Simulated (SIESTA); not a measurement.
HfB:

```
CELL_PARAMETERS angstrom
0.00000 2.31000 2.31000
2.31000 0.00000 2.31000
2.31000 2.31000 0.00000
ATOMIC_POSITIONS crystal
Hf 0.50000 0.50000 0.50000
B 0.00000 0.00000 0.00000
```

Base run:

| Property | Result |
| --- | --- |
| Program | SIESTA 5.4.2 |
| Functional | PBE |
| Potentials or basis | PseudoDojo 0.4 standard (PBE files) |
| Basis | DZP (energy shift 0.003 Ry; two zetas on semicore shells) |
| Grid cutoff | 800 Ry |
| Energy shift | 0.003 Ry |
| k mesh | 10 × 10 × 10 |
| Occupations | fermi-dirac, width 0.05 eV |
| Spin | no spin polarisation |

Its results: band gap on the k mesh none (metal or under the smearing width); pressure 31.7 GPa.

After a change of settings the same cell gave: band gap on the k mesh none (metal or under the smearing width); pressure 36.9 GPa. Which change was it?
A. functional from PBE to vdW-DF-cx
B. functional from PBE to optB88-vdW
C. functional from PBE to vdW-DF
D. functional from PBE to vdW-DF2

C.

Caveats: the pressure on the cell as given is tens of GPa; short orbitals over semicore shells can move pressures by several GPa; spin-orbit coupling is left out, which moves the levels of the heavy elements; the basis of atomic orbitals isn't converged, which shifts pressures, moduli and gaps; the potentials were made for another functional, which shifts forces and pressure (some runs).

Cost: 6 timed runs behind this (inputs of 2 atoms) took 73 to 98 s of wall time each (median 89 s), on one thread of Intel Xeon 6975P-C (Granite Rapids). For example: PBE band structure, 73 s; vdW-DF2 band structure, 83 s; optB88-vdW band structure, 88 s; vdW-DF-cx band structure, 91 s; vdW-DF band structure, 98 s. The times give a sense of scale, and aren't a controlled comparison. The hosts were shared with other jobs.
